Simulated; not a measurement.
# SnO2: a jump of Se, part 3 of 3

Aim: the barrier when Se trades places with a neighbouring O vacancy in SnO2, in a supercell of 12 host sites. The ends are relaxed and joined by a climbing-image nudged elastic band.

DFT PBE, scalar-relativistic, plane waves, PAW.

## (7) Changed: xc lda, lower_state_search off, scf.algorithm density_mixing, ecutwfc left out

File input.yaml:

```yaml
crystal:
  lattice:
    - [0.0, 4.8271903452, -3.2381522545]
    - [0.0, -4.8271903452, -3.2381522545]
    - [-4.8271903452, 0.0, 3.2381522545]
  atoms:
    - { symbol: Sn, position: [0.3470429872, 0.75, 0.5970429872] }
    - { symbol: Sn, position: [0.7275795807, 0.25, 0.4775795807] }
    - { symbol: Sn, position: [-0.0122691248, 0.0132826146, -0.0255517394] }
    - { symbol: Sn, position: [0.4611656461, 0.4867173854, -0.0255517394] }
    - { symbol: Se, position: [0.9706674756, 0.75, 1.2206674756] }
    - { symbol: O, position: [0.0340327978, 0.25, 0.7840327978] }
    - { symbol: O, position: [0.4252752991, 0.25, 0.1752752991] }
    - { symbol: O, position: [0.4975406131, 0.1912282273, 0.6886520216] }
    - { symbol: O, position: [-0.0025762057, 0.6911114085, 0.6886520216] }
    - { symbol: O, position: [0.4975406131, 0.8088885915, 0.3063123858] }
    - { symbol: O, position: [-0.0025762057, 0.3087717727, 0.3063123858] }
basis:
  xc_grid: 2
kpoints:
  mp_grid: { grid: [3, 3, 3], shift: [0.0, 0.0, 0.0] }
hamiltonian:
  xc: lda
scf:
  occupations: { method: gaussian, width: 0.02 }
  lower_state_search: "off"
  algorithm: density_mixing
output:
  forces: true
  eigenvalues: true
```

The run is started by

```
$ dft run input.yaml --threads 4 --pin off --max-ram 10240MiB --backend cpu --events-out ev --progress --plain --runs-dir out
```

What it wrote, shortened:

```text
Warning: RAYON_NUM_THREADS=4 ignored (pool sized by the plan → 4); use --threads N
[...]
Pseudopotentials: kind: paw
Pseudopotential: Sn, paw, valence charge 14, recommended cutoff 420 eV (normal), Sn.paw
Pseudopotential: Se, paw, valence charge 16, recommended cutoff 420 eV (normal), Se.paw
Pseudopotential: O, paw, valence charge 6, recommended cutoff 420 eV (normal), O.paw
Functional definition: SPW92
[...]
Crystal: 11 atoms, lattice volume = 150.909 Å³
[...]
  atom   1  Sn     0.16827933    -0.16827933     0.00000000
  atom   2  Sn    -0.05308097     0.05308097     0.00000000
  atom   3  Sn    -0.06789585     0.06789585    -0.34200925
  atom   4  Sn    -0.06789585     0.06789585     0.34200925
  atom   5  Se     0.00154496    -0.00154496     0.00000000
  atom   6  O     -0.08570149     0.08570149     0.00000000
  atom   7  O      0.09882279    -0.09882279     0.00000000
  atom   8  O      0.07286537     0.06991489    -0.04539424
[...]
--- Band table (eV; the first three rows and the last of 8) ---
[...]
```

Wall time 3.1 s (4 threads of Arm Neoverse V1, shared host); peak memory 0.5 GiB.

| run | ending | energy change | gap (eV) | force (eV/Å) | cycles | time |
| --- | --- | --- | --- | --- | --- | --- |
| step 5 | converged | - | 0.06 | 0.00 | - | 30 s |
| variant | converged | not comparable | 0.00 | 0.36 | 9 | 3.1 s |

A change of functional puts the total energy on another scale; the gap on the mesh closes (it was 0.06 eV) and the largest force goes from 0.00 to 0.36 eV/Å. The search for lower states changed too.

## (8) The band, a jump of 3.01 Å

The two ends are the relaxed cells above.

File input.yaml:

```yaml
crystal:
  lattice:
    - [0.0, 4.8271903452, -3.2381522545]
    - [0.0, -4.8271903452, -3.2381522545]
    - [-4.8271903452, 0.0, 3.2381522545]
  atoms:
    - { symbol: Sn, position: [0.1529570271, 0.75, 0.4029570271] }
    - { symbol: Sn, position: [0.7724204261, 0.25, 0.5224204261] }
    - { symbol: Sn, position: [0.0388343487, 0.0132826072, 0.0255517415] }
    - { symbol: Sn, position: [0.5122691343, 0.4867173928, 0.0255517415] }
    - { symbol: Se, position: [0.5293325168, 0.75, 0.7793325168] }
    - { symbol: O, position: [0.0747246979, 0.25, 0.8247246979] }
    - { symbol: O, position: [0.4659672044, 0.25, 0.2159672044] }
    - { symbol: O, position: [0.5025762094, 0.1912282483, 0.6936876229] }
    - { symbol: O, position: [0.0024593746, 0.6911114135, 0.6936876229] }
    - { symbol: O, position: [0.5025762094, 0.8088885865, 0.3113479612] }
    - { symbol: O, position: [0.0024593746, 0.3087717517, 0.3113479612] }
basis:
  ecutwfc: 420
  xc_grid: 2
kpoints:
  mp_grid: { grid: [3, 3, 3], shift: [0.0, 0.0, 0.0] }
hamiltonian:
  xc: pbe
scf:
  occupations: { method: gaussian, width: 0.02 }
output:
  forces: true
neb:
  images: 5
  f_tol: 0.05
  max_iterations: 70
  order_check: false
  final_atoms:
    - { symbol: Sn, position: [0.3470429872, 0.75, 0.5970429872] }
    - { symbol: Sn, position: [0.7275795807, 0.25, 0.4775795807] }
    - { symbol: Sn, position: [-0.0122691248, 0.0132826146, -0.0255517394] }
    - { symbol: Sn, position: [0.4611656461, 0.4867173854, -0.0255517394] }
    - { symbol: Se, position: [0.9706674756, 0.75, 1.2206674756] }
    - { symbol: O, position: [0.0340327978, 0.25, 0.7840327978] }
    - { symbol: O, position: [0.4252752991, 0.25, 0.1752752991] }
    - { symbol: O, position: [0.4975406131, 0.1912282273, 0.6886520216] }
    - { symbol: O, position: [-0.0025762057, 0.6911114085, 0.6886520216] }
    - { symbol: O, position: [0.4975406131, 0.8088885915, 0.3063123858] }
    - { symbol: O, position: [-0.0025762057, 0.3087717727, 0.3063123858] }
```

The run is started by

```
$ dft run input.yaml --threads 4 --pin off --max-ram 10240MiB --backend cpu --events-out ev --progress --plain --runs-dir out
```

What it wrote, shortened:

```text
Warning: neb: disabling space-group detection — the band's intermediate images generally break the endpoint symmetry, so no spatial operation reduces the k-mesh or symmetrises the density, except that a semilocal band can use its path's symmetry ahead of convergence; time reversal is [...]
Warning: RAYON_NUM_THREADS=4 ignored (pool sized by the plan → 4); use --threads N
[...]
Pseudopotentials: kind: paw
Pseudopotential: Sn, paw, valence charge 14, recommended cutoff 420 eV (normal), Sn.paw
Pseudopotential: Se, paw, valence charge 16, recommended cutoff 420 eV (normal), Se.paw
[...]
NSCF: frozen V_eff on 14 k-points
NEB image 6
[...]
NSCF: frozen V_eff on 14 k-points
NEB end point (image 0): max|allowed force component| = 3.091e-3 eV/Å (the criterion of neb.relax_end_points is 1.000e-2)
NEB end point (image 6): max|allowed force component| = 3.092e-3 eV/Å (the criterion of neb.relax_end_points is 1.000e-2)
NEB image 1
[...]
NEB image 2
[...]
NEB image 3
[...]
NEB image 4
[...]
NEB image 5
[...]
NEB iter   1: max|band force component| = 4.522e1 eV/Å  barrier→ = 24.1389 eV  barrier← = 24.1389 eV  Δτ_max = 0.2000 Å  (61 SCF iters)
NEB image 1
[...]
SCF iter   4: F=—  HF=-32963.520169 eV  |F-HF|=—  |Δ(HF+E_count)|=   1.59e-3  Δρ=1.57e-3  dr2=4.18e-3  ethr=1.43e-5  ⟨swp⟩=2.0  Hψ=1778  notcnv=0  defer=36
```

## (9) The output, continued: climbing-image band for the jump of Se by 3.01 Å

Output, continued, shortened:

```text
SCF iter   5: F=—  HF=-32963.519732 eV  |F-HF|=—  |Δ(HF+E_count)|=   4.37e-4  Δρ=4.66e-4  dr2=3.23e-4  ethr=3.87e-6  ⟨swp⟩=2.0  Hψ=1296  notcnv=0  defer=36
[...]
NEB image 2
[...]
NEB image 3
[...]
NEB image 4
[...]
NEB image 5
[...]
NEB iter   2: max|band force component| = 1.482e1 eV/Å  barrier→ = 12.8573 eV  barrier← = 12.8573 eV  Δτ_max = 0.1363 Å  (49 SCF iters)
NEB image 1
[...]
NEB image 2
[...]
NEB image 3
[...]
NEB image 4
[...]
SCF iter   9: F=—  HF=-32958.860032 eV  |F-HF|=—  |Δ(HF+E_count)|=   9.04e-7  Δρ=2.01e-5  dr2=8.75e-7  ethr=6.39e-9  ⟨swp⟩=2.0  Hψ=1370  notcnv=0  defer=29
```

## (10) The output, continued: climbing-image band for the jump of Se by 3.01 Å

Output, continued, shortened:

```text
SCF iter  10: F=-32958.860032 eV  HF=-32958.860032 eV  |F-HF|=1.73e-8  |Δ(HF+E_count)|=   3.33e-9  Δρ=6.42e-6  dr2=6.12e-8  ethr=9.26e-11  ⟨swp⟩=4.1  Hψ=4071  notcnv=0
[...]
NEB image 5
[...]
NEB iter   3: max|band force component| = 3.365e0 eV/Å  barrier→ = 10.5057 eV  barrier← = 10.5057 eV  Δτ_max = 0.0818 Å  (55 SCF iters)
[...]
    - { symbol: O, position: [0.4860038461840417, 0.2500322490710591, 0.23603623990825706] }
    - { symbol: O, position: [0.47849337614367393, 0.1671273766092577, 0.6886361377280217] }
    - { symbol: O, position: [0.02150819107062298, 0.7101419673988596, 0.6886355237824433] }
    - { symbol: O, position: [0.47853637027433116, 0.7899129696869216, 0.31137580182709607] }
    - { symbol: O, position: [0.021462965221812787, 0.3328393177680258, 0.3113751771520394] }
```

Run time: 7.5 min. Hardware: 4 threads of Arm Neoverse V1, shared host; peak memory 1.2 GiB.

## (11) The band, image by image

Images 0 and 6 are the ends. Energies count from image 0; the path length is the program's own measure over all atoms.

| image | path (Å) | energy (eV) | Se5 x y z (Å) | band force (eV/Å) |
| --- | --- | --- | --- | --- |
| 0 | 0.000 | 0.0000 | -3.76 -1.07 -1.62 | - |
| 1 | 0.613 | 2.4870 | -4.06 -0.76 -1.62 | 0.012 |
| 2 | 1.227 | 7.5729 | -4.41 -0.41 -1.62 | 0.025 |
| 3* | 1.840 | 9.7602 | -4.83 0.00 -1.62 | 0.007 |
| 4 | 2.454 | 7.5730 | -5.24 0.41 -1.62 | 0.025 |
| 5 | 3.067 | 2.4869 | -5.59 0.77 -1.62 | 0.012 |
| 6 | 3.680 | 0.0000 | -5.89 1.07 -1.62 | - |

The star marks the climbing image.

image, energy (eV) and a bar:
```
        0      0.000 
        1      2.487 ########
        2      7.573 #######################
        3      9.760 ##############################
        4      7.573 #######################
        5      2.487 ########
        6      0.000
```

How the highest energy settled:

```
iteration  highest image above image 0 (eV)  largest band force (eV/Å)
        1                           24.1389                     45.217
        2                           12.8573                     14.819
        3                           10.5057                      3.365
        4                           10.0231                      1.180
        5                            9.8280                      0.656
        6                           12.1981                      4.335
        7                            9.9420                      1.256
        8                            9.7715                      0.331
        9                            9.7604                      0.067
       10                            9.7602                      0.056
       11                            9.7602                      0.025
```

Positions of all images (Å):

```xyz
11
Lattice="0.000 4.827 -3.238 0.000 -4.827 -3.238 -4.827 0.000 3.238" Properties=species:S:1:pos:R:3 pbc="T T T" image=0 dE=0.0000
Sn   -1.945   -2.882   -1.619
Sn   -2.522    2.522   -1.619
Sn   -0.123    0.123   -0.086
Sn   -0.123    0.123   -3.152
Se   -3.762   -1.065   -1.619
O    -3.981   -0.846    1.619
O    -1.043    1.043   -1.619
O    -3.349    1.503    0.000
O    -3.349   -3.324    0.000
O    -1.503   -1.479   -3.239
O    -1.503   -1.479    0.000
11
Lattice="0.000 4.827 -3.238 0.000 -4.827 -3.238 -4.827 0.000 3.238" Properties=species:S:1:pos:R:3 pbc="T T T" image=1 dE=2.4870
Sn   -2.172   -2.655   -1.619
Sn   -2.465    2.464   -1.619
Sn   -0.112    0.112   -0.244
Sn   -0.112    0.112   -2.995
Se   -4.061   -0.764   -1.619
O    -3.856   -0.971    1.619
O    -1.078    1.078   -1.619
O    -3.349    1.479    0.065
O    -3.349   -3.348   -0.065
O    -1.479   -1.478   -3.173
O    -1.479   -1.478   -0.065
11
Lattice="0.000 4.827 -3.238 0.000 -4.827 -3.238 -4.827 0.000 3.238" Properties=species:S:1:pos:R:3 pbc="T T T" image=2 dE=7.5729
Sn   -2.336   -2.492   -1.619
Sn   -2.437    2.437   -1.619
Sn   -0.061    0.061   -0.399
Sn   -0.061    0.061   -2.839
Se   -4.413   -0.412   -1.619
O    -3.756   -1.072    1.619
O    -1.124    1.124   -1.619
O    -3.338    1.480    0.109
O    -3.338   -3.347   -0.109
O    -1.480   -1.489   -3.129
O    -1.480   -1.489   -0.109
11
Lattice="0.000 4.827 -3.238 0.000 -4.827 -3.238 -4.827 0.000 3.238" Properties=species:S:1:pos:R:3 pbc="T T T" image=3 dE=9.7602
Sn   -2.414   -2.413   -1.619
Sn   -2.414    2.413   -1.619
Sn    0.000    0.000   -0.466
Sn    0.000    0.000   -2.772
Se   -4.826    0.001   -1.619
O    -3.688   -1.139    1.619
O    -1.139    1.139   -1.619
O    -3.324    1.503    0.139
O    -3.324   -3.324   -0.139
O    -1.503   -1.503   -3.099
O    -1.503   -1.503   -0.139
11
Lattice="0.000 4.827 -3.238 0.000 -4.827 -3.238 -4.827 0.000 3.238" Properties=species:S:1:pos:R:3 pbc="T T T" image=4 dE=7.5730
Sn   -2.492   -2.335   -1.619
Sn   -2.390    2.390   -1.619
Sn    0.061   -0.061   -0.399
Sn    0.061   -0.061   -2.839
Se   -5.239    0.414   -1.619
O    -3.703   -1.124    1.619
O    -1.072    1.071   -1.619
O    -3.347    1.489    0.109
O    -3.347   -3.338   -0.109
O    -1.489   -1.480   -3.129
O    -1.489   -1.480   -0.109
11
Lattice="0.000 4.827 -3.238 0.000 -4.827 -3.238 -4.827 0.000 3.238" Properties=species:S:1:pos:R:3 pbc="T T T" image=5 dE=2.4869
Sn   -2.655   -2.172   -1.619
Sn   -2.363    2.363   -1.619
Sn    0.112   -0.112   -0.244
Sn    0.112   -0.112   -2.995
Se   -5.591    0.766   -1.619
O    -3.749   -1.078    1.619
O    -0.971    0.971   -1.619
O    -3.348    1.478    0.065
O    -3.348   -3.349   -0.065
O    -1.478   -1.479   -3.173
O    -1.478   -1.479   -0.065
11
Lattice="0.000 4.827 -3.238 0.000 -4.827 -3.238 -4.827 0.000 3.238" Properties=species:S:1:pos:R:3 pbc="T T T" image=6 dE=0.0000
Sn   -2.882   -1.945   -1.619
Sn   -2.305    2.305   -1.619
Sn    0.123   -0.123   -0.086
Sn    0.123   -0.123   -3.152
Se   -5.892    1.065   -1.619
O    -3.785   -1.043    1.619
O    -0.846    0.846   -1.619
O    -3.324    1.479    0.000
O    -3.324   -3.349    0.000
O    -1.479   -1.503   -3.239
O    -1.479   -1.503    0.000
```

## (12) Results

The summary covers parts 1 to 3.

| quantity | value |
| --- | --- |
| barrier forwards | 9.76 eV |
| barrier backwards | 9.76 eV |
| second end relative to first | 0.000 eV |
| highest image | 3 of 0 to 6, climbing |
| band iterations | 11 |
| neighbours of Se at the start; at the top | 2 Sn at 2.39 Å, 1 Sn at 2.57 Å, 4 O at 2.81 Å, 4 O at 3.06 Å; 2 Sn at 2.08 Å, 4 O at 2.76 Å |
| step 4, run with dispersion d3bjatm, mixing.algorithm broyden, mixing.beta 0.2 (against step 2) | -247.1 meV/atom |
| step 7, run with xc lda, lower_state_search off, scf.algorithm density_mixing, ecutwfc left out (against step 5) | converged; the gap on the mesh closes (it was 0.06 eV); the largest force goes from 0.00 to 0.36 eV/Å |

**Reading.** The top lies 9.76 eV above the first end, or 378 kT at room temperature; with a typical attempt rate of 10^13 per second that is roughly 10^-151 events a second. The two ends lie within 1 meV of each other. The input switches the test of curvatures off, so the top was not shown to be a first-order saddle. 

The gaps are Kohn-Sham values of a semilocal functional, not quasiparticle or optical gaps. Such gaps usually fall short of the measured ones.
